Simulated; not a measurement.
# CrB2: energy against volume

Aim, for CrB2: follow energy and moments against volume.

Computed with an electronic-structure code (DFT PBE, scalar-relativistic, plane waves, PAW, unless a step's input says otherwise).

1 further run of the same task is left out (set aside as unsound or not needed).

### 1 Starting point

Symmetry: P6/mmm, No. 191, hexagonal system. Conventional cell: a = 2.970 Å, b = 2.970 Å, c = 3.070 Å, α = 90.00°, β = 90.00°, γ = 120.00°. Cr (site symmetry 6/mmm) has 12 B at 2.30 Å as nearest neighbours. B (site symmetry -6m2) has 3 B at 1.71 Å and 6 Cr at 2.30 Å as nearest neighbours.

As a file:

```
Cr B
1.0
     2.97000    0.00000    0.00000
    -1.48500    2.57210    0.00000
     0.00000    0.00000    3.07000
Cr B
1 2
Cartesian
  0.0000 0.0000 0.0000
  0.0000 1.7147 1.5350
  1.4850 0.8574 1.5350
```

Source of the structure: the Crystallography Open Database. It is taken as it stands there.

### 2 The base input

File input.yaml:

```yaml
crystal:
  lattice:
    - [2.9700019705, 0.0, 0.0]
    - [-1.4850009853, 2.5720971558, 0.0]
    - [0.0, 0.0, 3.07]
  atoms:
    - { symbol: Cr, position: [0.0, 0.0, 0.0], spin: 1.37 }
    - { symbol: B, position: [0.3333333333, 0.6666666667, 0.5] }
    - { symbol: B, position: [0.6666666667, 0.3333333333, 0.5] }
basis:
  ecutwfc: 420
kpoints:
  mp_grid: { grid: [18, 18, 14] }
hamiltonian:
  xc: pbe
scf:
  occupations: { method: gaussian, width: 0.1 }
output:
  forces: true
  stress: true
  eigenvalues: true
  populations: true
magnetization:
  spin_polarized: true
```

Its results, from an earlier run: -1230.1961 eV/atom at zero smearing, pressure -4.49 GPa, largest force 0.000 eV/Å, no gap on the mesh, site moments Cr +1.16 μB, in 13 SCF cycles and 25 s.

### 3 V/V0 = 0.8, start: ferromagnetic

File input.yaml:

```yaml
crystal:
  lattice:
    - [2.7571055964, 0.0, 0.0]
    - [-1.3785527982, 2.3877234874, 0.0]
    - [0.0, 0.0, 2.8499355438]
  atoms:
    - { symbol: Cr, position: [0.0, 0.0, 0.0], spin: 3.0 }
    - { symbol: B, position: [0.3333333333, 0.6666666667, 0.5] }
    - { symbol: B, position: [0.6666666667, 0.3333333333, 0.5] }
basis:
  ecutwfc: 420
kpoints:
  mp_grid: { grid: [18, 18, 14] }
hamiltonian:
  xc: pbe
scf:
  occupations: { method: gaussian, width: 0.1 }
  lower_state_search: "off"
output:
  forces: true
  stress: true
  eigenvalues: true
  populations: true
magnetization:
  spin_polarized: true
```

Launch:

```
dft run input.yaml --threads 1 --pin off --max-ram 2560MiB --backend cpu --events-out ev --progress --plain --runs-dir out
```

The program printed, cut to the lines that bear on the results:

```text
Warning: RAYON_NUM_THREADS=1 ignored (pool sized by the plan → 1); use --threads N
[...]
Pseudopotentials: kind: paw
Pseudopotential: Cr, paw, valence charge 14, recommended cutoff 420 eV (normal), Cr.paw
Pseudopotential: B, paw, valence charge 3, recommended cutoff 420 eV (normal), B.paw
Functional definition: PBE
[...]
Crystal: 3 atoms, lattice volume = 18.762 Å³
Basis set: ecut = 420 eV, 387 PW (Γ), exchange–correlation on 40×40×40 points (8 copies of the dense FFT grid, shifted against one another)
Bands: 16, of which v1, the nominal top of the filled ones, is band 10 counted from 1 (9 counted from 0)
Symmetry: 24 space group operations
Space group: P6/mmm (ITA 191), of the structure as read, at distance tolerance 2.7e-5 Å
Magnetic group: BNS 191.233 (UNI 1463), of the structure as read, at distance tolerance 2.7e-5 Å
k-points: 296 of 4536
[...]
Starting moments: Σ|m| = 3 μB on 1 of 3 sites
[...]
SCF iter   1: F=—  HF=-3696.214022 eV  |F-HF|=—  |Δ(HF+E_count)|=         —  Δρ=3.05e-1 (↑3.05e-1 ↓1.08e-1)  dr2=3.35e1  dr2_m=2.86e0  M=0.893 μB ∫|m|=0.956 μB  β_m=0.30  ethr=3.10e-3  ⟨swp⟩=4.3  Hψ=41299  notcnv=0
[...]
spin-set hold released at iteration 2 (the charge has settled, or the pull on large starting moments outlasts its swing): the magnetisation degrees of freedom join the quasi-Newton model from the next iteration; the mixer history was flushed
[...]
SCF iter  16: F=-3689.688765 eV  HF=-3689.688765 eV  |F-HF|=2.18e-11  |Δ(HF+E_count)|=   2.11e-9  Δρ=6.26e-7 (↑6.26e-7 ↓5.07e-7)  dr2=8.94e-12  dr2_m=5.23e-11  M=0.438 μB ∫|m|=0.440 μB  ethr=4.64e-12  ⟨swp⟩=1.0  Hψ=26729  notcnv=0
[...]
SCF converged after 16 iterations
Magnetization: 0.4377 μB (10.2188 up, 9.7812 down)
Absolute magnetization: 0.4395 μB (∫|ρ↑−ρ↓|, with the PAW one-centre terms)
Spin contamination: 0.0059 ħ² per cell (⟨S²⟩ above its minimum at these occupations)
Per-site moments (μB) at R_I (Å): [(0.3720702153676279, 0.8812848177777205), (0.00504191919748099, 0.6566239590348137), (0.005041919197480992, 0.6566239590348137)]
Free energy (F): -3689.688765 eV
[...]
E sigma→0 (E₀):  -3689.683446 eV
Entropy (-TS):   -0.010638 eV (-3.546 meV/atom)
Fermi energy:    21.272936 eV
[...]
--- Forces (eV/Å), atoms counted from 1 ---
  atom   1  Cr    -0.00000000    -0.00000000     0.00000000
  atom   2  B      0.00000000     0.00000000     0.00000000
  atom   3  B     -0.00000000    -0.00000000     0.00000000
[...]
--- Stress (GPa, compression-positive) ---
       91.113932       0.000000       0.000000
       -0.000000      91.113932       0.000000
        0.000000       0.000000      63.642217
  P = ⅓ Tr σ = 81.9567 GPa (819.567 kbar)
--- Band table (eV; the first three rows and the last of 592) ---
  k-point 0 ↑: bands = ["-51.3194", "-22.8271", "-22.5011", "-22.5011", "4.5624", "16.3448", "16.3448", "16.4716", "17.7786", "20.8605", "20.8605", "23.9991", "23.9991", "27.0256", "27.0256", "30.0266"]
[...]
--- Löwdin populations: 3 sites ---
  site symbol       q [e]    m [muB]
     0     Cr     13.3733     0.4134
     1      B      3.2886     0.0122
     2      B      3.2886     0.0122
  spilling = 0.002472 (of n_electrons = 20.000000)
```

It took 21 s on 1 thread of Arm Neoverse V1, shared host; peak memory 0.41 GiB.

Read-out: -1229.8945 eV/atom at zero smearing, pressure 81.96 GPa and no gap on the mesh. Site moments in spheres: Cr +0.37 μB; cell moment 0.44 μB.

### 4 V/V0 = 0.86, start: ferromagnetic

input.yaml: that of step 3 with these lines changed.

```diff
@@ -2,5 +2,5 @@
   lattice:
-    - [2.7571055964, 0.0, 0.0]
-    - [-1.3785527982, 2.3877234874, 0.0]
-    - [0.0, 0.0, 2.8499355438]
+    - [2.8243784416, 0.0, 0.0]
+    - [-1.4121892208, 2.4459834803, 0.0]
+    - [0.0, 0.0, 2.9194734218]
   atoms:
```

Launch:

```
dft run input.yaml --threads 1 --pin off --max-ram 2560MiB --backend cpu --events-out ev --progress --plain --runs-dir out
```

The program printed, cut to the lines that bear on the results:

```text
[...]
SCF converged after 14 iterations
Magnetization: 0.6707 μB (10.3353 up, 9.6647 down)
Absolute magnetization: 0.6760 μB (∫|ρ↑−ρ↓|, with the PAW one-centre terms)
Spin contamination: 0.0083 ħ² per cell (⟨S²⟩ above its minimum at these occupations)
Per-site moments (μB) at R_I (Å): [(0.5912168375690464, 0.9027879974829086), (0.003220512186585796, 0.6726454570861717), (0.003220512186585797, 0.6726454570861717)]
Free energy (F): -3690.241489 eV
[...]
E sigma→0 (E₀):  -3690.236233 eV
Entropy (-TS):   -0.010512 eV (-3.504 meV/atom)
Fermi energy:    19.600286 eV
[...]
--- Forces (eV/Å), atoms counted from 1 ---
  atom   1  Cr     0.00000000     0.00000000     0.00000000
  atom   2  B      0.00000000    -0.00000000     0.00000000
  atom   3  B     -0.00000000     0.00000000     0.00000000
[...]
--- Stress (GPa, compression-positive) ---
       51.162343      -0.000000       0.000000
       -0.000000      51.162343       0.000000
        0.000000       0.000000      34.987475
  P = ⅓ Tr σ = 45.7707 GPa (457.707 kbar)
--- Band table (eV; the first three rows and the last of 592) ---
  k-point 0 ↑: bands = ["-52.9354", "-24.3969", "-24.1598", "-24.1598", "3.5513", "15.0766", "15.0766", "15.2087", "16.3496", "19.2670", "19.2670", "22.1229", "22.1229", "25.2026", "25.2026", "27.8816"]
[...]
--- Löwdin populations: 3 sites ---
  site symbol       q [e]    m [muB]
     0     Cr     13.3489     0.6555
     1      B      3.3025     0.0079
     2      B      3.3025     0.0079
  spilling = 0.002303 (of n_electrons = 20.000000)
```

Wall time 22 s (1 thread of Arm Neoverse V1, shared host); peak memory 0.42 GiB.

Read-out: -1230.0787 eV/atom at zero smearing, pressure 45.77 GPa and no gap on the mesh. Site moments in spheres: Cr +0.59 μB; cell moment 0.67 μB.

### 5 V/V0 = 0.92, start: ferromagnetic

input.yaml: that of step 4 with these lines changed.

```diff
@@ -2,5 +2,5 @@
   lattice:
-    - [2.8243784416, 0.0, 0.0]
-    - [-1.4121892208, 2.4459834803, 0.0]
-    - [0.0, 0.0, 2.9194734218]
+    - [2.8885907304, 0.0, 0.0]
+    - [-1.4442953652, 2.5015929536, 0.0]
+    - [0.0, 0.0, 2.9858476965]
   atoms:
```

Launch:

```
dft run input.yaml --threads 1 --pin off --max-ram 2560MiB --backend cpu --events-out ev --progress --plain --runs-dir out
```

The program printed, cut to the lines that bear on the results:

```text
Warning: RAYON_NUM_THREADS=1 ignored (pool sized by the plan → 1); use --threads N
[...]
[... 4 set-up lines as earlier in the session ...]
[...]
Crystal: 3 atoms, lattice volume = 21.576 Å³
Basis set: ecut = 420 eV, 405 PW (Γ), exchange–correlation on 40×40×40 points (8 copies of the dense FFT grid, shifted against one another)
Bands: 16, of which v1, the nominal top of the filled ones, is band 10 counted from 1 (9 counted from 0)
[... 1 set-up line as earlier in the session ...]
Space group: P6/mmm (ITA 191), of the structure as read, at distance tolerance 2.8e-5 Å
Magnetic group: BNS 191.233 (UNI 1463), of the structure as read, at distance tolerance 2.8e-5 Å
k-points: 296 of 4536
[...]
Starting moments: Σ|m| = 3 μB on 1 of 3 sites
[...]
Free energy (F): -3690.521211 eV
[...]
E sigma→0 (E₀):  -3690.517200 eV
Entropy (-TS):   -0.008022 eV (-2.674 meV/atom)
Fermi energy:    18.150508 eV
[...]
--- Forces (eV/Å), atoms counted from 1 ---
  atom   1  Cr    -0.00000000     0.00000000     0.00000000
  atom   2  B      0.00000000     0.00000000    -0.00000000
  atom   3  B     -0.00000000    -0.00000000     0.00000000
[...]
--- Stress (GPa, compression-positive) ---
       22.024262       0.000000      -0.000000
        0.000000      22.024262      -0.000000
       -0.000000      -0.000000      13.747168
  P = ⅓ Tr σ = 19.2652 GPa (192.652 kbar)
--- Band table (eV; the first three rows and the last of 592) ---
  k-point 0 ↑: bands = ["-54.3747", "-25.8025", "-25.6268", "-25.6268", "2.6964", "13.9614", "13.9614", "14.1004", "15.1108", "17.8349", "17.8349", "20.4801", "20.4801", "23.5993", "23.5993", "25.9679"]
[...]
--- Löwdin populations: 3 sites ---
  site symbol       q [e]    m [muB]
     0     Cr     13.3249     0.8518
     1      B      3.3157    -0.0014
     2      B      3.3157    -0.0014
  spilling = 0.002181 (of n_electrons = 20.000000)
```

Run time: 20 s. Hardware: 1 thread of Arm Neoverse V1, shared host; peak memory 0.41 GiB.

Read-out: -1230.1724 eV/atom at zero smearing, pressure 19.27 GPa and no gap on the mesh. Site moments in spheres: Cr +0.77 μB; cell moment 0.85 μB.

### 6 V/V0 = 0.96, start: ferromagnetic

input.yaml: that of step 5 with these lines changed.

```diff
@@ -2,5 +2,5 @@
   lattice:
-    - [2.8885907304, 0.0, 0.0]
-    - [-1.4442953652, 2.5015929536, 0.0]
-    - [0.0, 0.0, 2.9858476965]
+    - [2.9298618882, 0.0, 0.0]
+    - [-1.4649309441, 2.5373348248, 0.0]
+    - [0.0, 0.0, 3.0285084273]
   atoms:
```

Launch:

```
dft run input.yaml --threads 1 --pin off --max-ram 2560MiB --backend cpu --events-out ev --progress --plain --runs-dir out
```

The program printed, cut to the lines that bear on the results:

```text
[...]
SCF converged after 12 iterations
Magnetization: 0.9580 μB (10.4790 up, 9.5210 down)
Absolute magnetization: 0.9922 μB (∫|ρ↑−ρ↓|, with the PAW one-centre terms)
Spin contamination: 0.0118 ħ² per cell (⟨S²⟩ above its minimum at these occupations)
Per-site moments (μB) at R_I (Å): [(0.8852895396116913, 0.9365048635223607), (-0.004161091614098949, 0.6977670768146433), (-0.004161091614098939, 0.6977670768146433)]
Free energy (F): -3690.592614 eV
[...]
E sigma→0 (E₀):  -3690.588279 eV
Entropy (-TS):   -0.008670 eV (-2.890 meV/atom)
Fermi energy:    17.287250 eV
[...]
--- Forces (eV/Å), atoms counted from 1 ---
  atom   1  Cr     0.00000000     0.00000000     0.00000000
  atom   2  B      0.00000000    -0.00000000     0.00000000
  atom   3  B     -0.00000000     0.00000000     0.00000000
[...]
--- Stress (GPa, compression-positive) ---
        7.259541       0.000000       0.000000
        0.000000       7.259541       0.000000
        0.000000       0.000000       2.395429
  P = ⅓ Tr σ = 5.6382 GPa (56.382 kbar)
--- Band table (eV; the first three rows and the last of 592) ---
  k-point 0 ↑: bands = ["-55.2554", "-26.6715", "-26.5172", "-26.5172", "2.1949", "13.2876", "13.2876", "13.4276", "14.3717", "16.9514", "16.9514", "19.4915", "19.4915", "22.6299", "22.6299", "24.8019"]
[...]
--- Löwdin populations: 3 sites ---
  site symbol       q [e]    m [muB]
     0     Cr     13.3094     0.9765
     1      B      3.3241    -0.0089
     2      B      3.3241    -0.0089
  spilling = 0.002123 (of n_electrons = 20.000000)
```

Run time: 21 s. Hardware: 1 thread of Arm Neoverse V1, shared host; peak memory 0.42 GiB.

Result: -1230.1961 eV/atom at zero smearing, pressure 5.64 GPa and no gap on the mesh. Site moments in spheres: Cr +0.89 μB; cell moment 0.96 μB.

### 7 V/V0 = 1.04, start: ferromagnetic

input.yaml: that of step 6 with these lines changed.

```diff
@@ -2,5 +2,5 @@
   lattice:
-    - [2.9298618882, 0.0, 0.0]
-    - [-1.4649309441, 2.5373348248, 0.0]
-    - [0.0, 0.0, 3.0285084273]
+    - [3.0090854258, 0.0, 0.0]
+    - [-1.5045427129, 2.6059444209, 0.0]
+    - [0.0, 0.0, 3.1103993697]
   atoms:
```

Launch:

```
dft run input.yaml --threads 1 --pin off --max-ram 2560MiB --backend cpu --events-out ev --progress --plain --runs-dir out
```

The program printed:

```text
Warning: RAYON_NUM_THREADS=1 ignored (pool sized by the plan → 1); use --threads N
Engine: dft, aarch64-unknown-linux-gnu
[... 4 set-up lines as earlier in the session ...]
  parameter kappa = 0.804
  parameter beta = 0.06672455060314922
  exchange = pbe_x(kappa = kappa, mu = beta*pi^2/3)
  correlation = pbe_c(beta = beta)
Crystal: 3 atoms, lattice volume = 24.390 Å³
Basis set: ecut = 420 eV, 467 PW (Γ), exchange–correlation on 48×48×48 points (8 copies of the dense FFT grid, shifted against one another)
Bands: 16, of which v1, the nominal top of the filled ones, is band 10 counted from 1 (9 counted from 0)
[... 1 set-up line as earlier in the session ...]
Space group: P6/mmm (ITA 191), of the structure as read, at distance tolerance 2.9e-5 Å
Magnetic group: BNS 191.233 (UNI 1463), of the structure as read, at distance tolerance 2.9e-5 Å
k-points: 296 of 4536
Non-local potential: Cr, projectors of the file, l = 0: 3, l = 1: 2, l = 2: 3, l = 3: 1
Non-local potential: B, projectors of the file, l = 0: 2, l = 1: 2, l = 2: 1
PAW form: soft (Blöchl's): semilocal exchange-correlation on the pseudo side does not see the compensation charge
PAW one-centre angular grid: Cr, 590 points (default); XC on 64 Gauss nodes
PAW one-centre angular grid: B, 110 points (default); XC on 64 Gauss nodes
Initial density: superposition of atomic densities (chi_scale 0.1, normalization cell)
Starting moments: Σ|m| = 3 μB on 1 of 3 sites
Initial wavefunctions: pseudopotential atomic-orbital guess
Functional: x = pbe(κ = 0.804, μ = 0.2195149727645171), c = pbe(β = 0.06672455060314922)
SCF iter   1: F=—  HF=-3696.202018 eV  |F-HF|=—  |Δ(HF+E_count)|=         —  Δρ=2.52e-1 (↑2.52e-1 ↓8.78e-2)  dr2=3.38e1  dr2_m=2.19e0  M=1.153 μB ∫|m|=1.232 μB  β_m=0.30  ethr=3.10e-3  ⟨swp⟩=4.2  Hψ=39980  notcnv=0
preconditioner: auto → none  [metal: Δε(μ)=0.003 eV  Ē_g=11.106 eV  σ=0.100 eV  W_gap=0.02  n_scr=8 (ndim 8)  ℏωp=26.0 eV  f_vac=0.000  D(μ)=1.77/eV (n_scr^D=20)  sad-step TF]
SCF iter   2: F=—  HF=-3691.015630 eV  |F-HF|=—  |Δ(HF+E_count)|=    5.19e0  Δρ=6.67e-2 (↑6.67e-2 ↓3.83e-2)  dr2=2.61e0  dr2_m=2.94e-1  M=1.937 μB ∫|m|=2.094 μB  β_m=0.30  ethr=3.10e-3  ⟨swp⟩=3.0  Hψ=25511  notcnv=0  defer=673
Mixer restart at iter 2: flushing history
spin-set hold released at iteration 2 (the charge has settled, or the pull on large starting moments outlasts its swing): the magnetisation degrees of freedom join the quasi-Newton model from the next iteration; the mixer history was flushed
SCF iter   3: F=—  HF=-3690.657085 eV  |F-HF|=—  |Δ(HF+E_count)|=   3.59e-1  Δρ=4.55e-2 (↑4.16e-2 ↓4.55e-2)  dr2=1.01e0  dr2_m=6.15e-2  M=1.992 μB ∫|m|=2.297 μB  β_m=0.27  ethr=3.10e-3  ⟨swp⟩=2.7  Hψ=19377  notcnv=0  defer=728
SCF iter   4: F=—  HF=-3690.495147 eV  |F-HF|=—  |Δ(HF+E_count)|=   1.62e-1  Δρ=2.86e-2 (↑2.86e-2 ↓2.16e-2)  dr2=1.98e-1  dr2_m=9.98e-2  M=1.911 μB ∫|m|=2.129 μB  β_m=0.35  ethr=3.10e-3  ⟨swp⟩=2.4  Hψ=19607  notcnv=0  defer=775
SCF iter   5: F=—  HF=-3690.502551 eV  |F-HF|=—  |Δ(HF+E_count)|=   7.40e-3  Δρ=1.41e-2 (↑1.38e-2 ↓1.41e-2)  dr2=8.33e-3  dr2_m=3.90e-2  M=1.834 μB ∫|m|=2.064 μB  β_m=0.68  ethr=9.91e-4  ⟨swp⟩=2.5  Hψ=15413  notcnv=0  defer=776
SCF iter   6: F=—  HF=-3690.542503 eV  |F-HF|=—  |Δ(HF+E_count)|=   4.00e-2  Δρ=1.21e-2 (↑1.21e-2 ↓3.17e-3)  dr2=2.94e-2  dr2_m=1.19e-2  M=1.677 μB ∫|m|=1.866 μB  β_m=0.79  ethr=4.16e-5  ⟨swp⟩=2.0  Hψ=20109  notcnv=0  defer=749
SCF iter   7: F=—  HF=-3690.545367 eV  |F-HF|=—  |Δ(HF+E_count)|=   2.86e-3  Δρ=7.58e-3 (↑7.58e-3 ↓8.42e-4)  dr2=1.56e-2  dr2_m=3.32e-3  M=1.574 μB ∫|m|=1.737 μB  β_m=0.89  ethr=4.16e-5  ⟨swp⟩=1.6  Hψ=11080  notcnv=0  defer=746
SCF iter   8: F=—  HF=-3690.544469 eV  |F-HF|=—  |Δ(HF+E_count)|=   8.98e-4  Δρ=1.49e-3 (↑1.49e-3 ↓5.58e-4)  dr2=5.54e-4  dr2_m=1.31e-4  M=1.514 μB ∫|m|=1.660 μB  β_m=0.83  ethr=4.16e-5  ⟨swp⟩=1.8  Hψ=12749  notcnv=0  defer=703
SCF iter   9: F=—  HF=-3690.544433 eV  |F-HF|=—  |Δ(HF+E_count)|=   3.65e-5  Δρ=2.76e-4 (↑2.09e-4 ↓2.76e-4)  dr2=5.21e-5  dr2_m=3.50e-6  M=1.495 μB ∫|m|=1.637 μB  β_m=0.91  ethr=2.77e-6  ⟨swp⟩=2.7  Hψ=14492  notcnv=0  defer=699
SCF iter  10: F=—  HF=-3690.544424 eV  |F-HF|=—  |Δ(HF+E_count)|=   8.58e-6  Δρ=8.77e-5 (↑8.77e-5 ↓3.25e-5)  dr2=1.56e-6  dr2_m=6.65e-7  M=1.490 μB ∫|m|=1.630 μB  β_m=0.96  ethr=2.61e-7  ⟨swp⟩=1.5  Hψ=9550  notcnv=0  defer=699
iter 11 did not close the SCF: its close was put off for a magnetic moment that had not settled (scf_convergence_deferred on its scf_iter line)
SCF iter  11: F=-3690.544425 eV  HF=-3690.544425 eV  |F-HF|=4.48e-9  |Δ(HF+E_count)|=   4.64e-7  Δρ=9.07e-6 (↑6.67e-6 ↓9.07e-6)  dr2=1.83e-8  dr2_m=1.10e-8  M=1.491 μB ∫|m|=1.632 μB  β_m=0.98  ethr=5.00e-10  ⟨swp⟩=6.1  Hψ=42728  notcnv=0
SCF iter  12: F=-3690.544425 eV  HF=-3690.544425 eV  |F-HF|=3.89e-9  |Δ(HF+E_count)|=   1.57e-8  Δρ=2.78e-6 (↑2.78e-6 ↓1.53e-6)  dr2=4.14e-9  dr2_m=1.35e-10  M=1.491 μB ∫|m|=1.632 μB  ethr=9.17e-11  ⟨swp⟩=1.5  Hψ=26180  notcnv=0
the search or the solves at the SCF's close seem to have found levels that the self-consistency loop had missed (the run counts 2). By its estimate they hold under 1e-12 electrons; where the run keeps them, the occupations were computed again with them
SCF 1 converged in 12 iterations: F = -3690.544425 eV  dr2 = 4.14e-9
SCF converged after 12 iterations
Magnetization: 1.4908 μB (10.7454 up, 9.2546 down)
Absolute magnetization: 1.6321 μB (∫|ρ↑−ρ↓|, with the PAW one-centre terms)
Spin contamination: 0.0239 ħ² per cell (⟨S²⟩ above its minimum at these occupations)
Per-site moments (μB) at R_I (Å): [(1.4318947812959426, 0.961827978081414), (-0.020358983569900378, 0.7166347157475432), (-0.02035898356990034, 0.7166347157475432)]
Free energy (F): -3690.544425 eV
Harris-Foulkes:  -3690.544425 eV  (|F-HF|=3.89e-9)
Internal energy: -3690.533100 eV  (E = F + TS)
E sigma→0 (E₀):  -3690.538762 eV
Entropy (-TS):   -0.011324 eV (-3.775 meV/atom)
Fermi energy:    15.707871 eV
--- Per-component energies (eV) ---
  E_band       = -151.068946
  E_kinetic    = 442.493484
  E_local      = -1497.733795  (includes V_loc(G=0)·N_el)
  E_nonlocal   = 102.070837
  E_hartree    = 651.850866
  E_xc         = -204.754292
  E_vxc        = -255.567097  (∫ρ·V_xc dr)
  E_paw        = -1353.205875  (= ΣΔE_a)
  E_vpaw       = -246.031343  (= ΣTr[D̂ρ^β])
  E_aug_tail   = 0.000363  (compensation charges beyond the density's cutoff)
  E_ewald      = -1831.254689
  E_smearing   = -0.011324  (= −TS)
  E_closure    = 0.000000  (closes the sum)
  Σ components = -3690.544425   (vs F -3690.544425, Δ=0.00e0)
--- Forces (eV/Å), atoms counted from 1 ---
  atom   1  Cr    -0.00000000     0.00000000     0.00000000
  atom   2  B     -0.00000000     0.00000000     0.00000000
  atom   3  B     -0.00000000    -0.00000000     0.00000000
  max |Σ_I F_I| component: 7.40e-17 eV/Å
--- Stress (GPa, compression-positive) ---
      -12.041173       0.000000       0.000000
        0.000000     -12.041173       0.000000
        0.000000       0.000000     -12.781241
  P = ⅓ Tr σ = -12.2879 GPa (-122.879 kbar)
--- Band table (eV; the first three rows and the last of 592) ---
  k-point 0 ↑: bands = ["-56.9636", "-28.3701", "-28.2346", "-28.2346", "1.3244", "12.0317", "12.0317", "12.1320", "13.0698", "15.2327", "15.2327", "17.6789", "17.6789", "20.8879", "20.8879", "22.7077"]
  k-point 1 ↑: bands = ["-56.9633", "-28.3741", "-28.2343", "-28.2343", "1.3923", "11.6761", "12.0850", "12.0850", "13.3595", "15.1313", "15.1313", "17.5859", "17.5859", "21.0770", "21.0770", "22.6829"]
  k-point 2 ↑: bands = ["-56.9625", "-28.3855", "-28.2333", "-28.2333", "1.5920", "10.8165", "12.2433", "12.2433", "13.7744", "14.8725", "14.8725", "17.3170", "17.3170", "21.5928", "21.5928", "22.6146"]
  k-point 295 ↓: bands = ["-55.3209", "-26.7845", "-26.7845", "-26.7599", "6.8585", "6.8585", "9.2365", "11.8161", "11.8161", "17.4771", "18.4965", "18.4965", "18.6951", "18.6951", "21.2973", "27.0814"]
--- Löwdin populations: 3 sites ---
  site symbol       q [e]    m [muB]
     0     Cr     13.2635     1.5790
     1      B      3.3477    -0.0437
     2      B      3.3477    -0.0437
  spilling = 0.002057 (of n_electrons = 20.000000)
```

Wall time 23 s (1 thread of Arm Neoverse V1, shared host); peak memory 0.44 GiB.

Read-out: -1230.1796 eV/atom at zero smearing, pressure -12.29 GPa and no gap on the mesh. Site moments in spheres: Cr +1.43 μB; cell moment 1.49 μB.

[end of part 1 of 2]
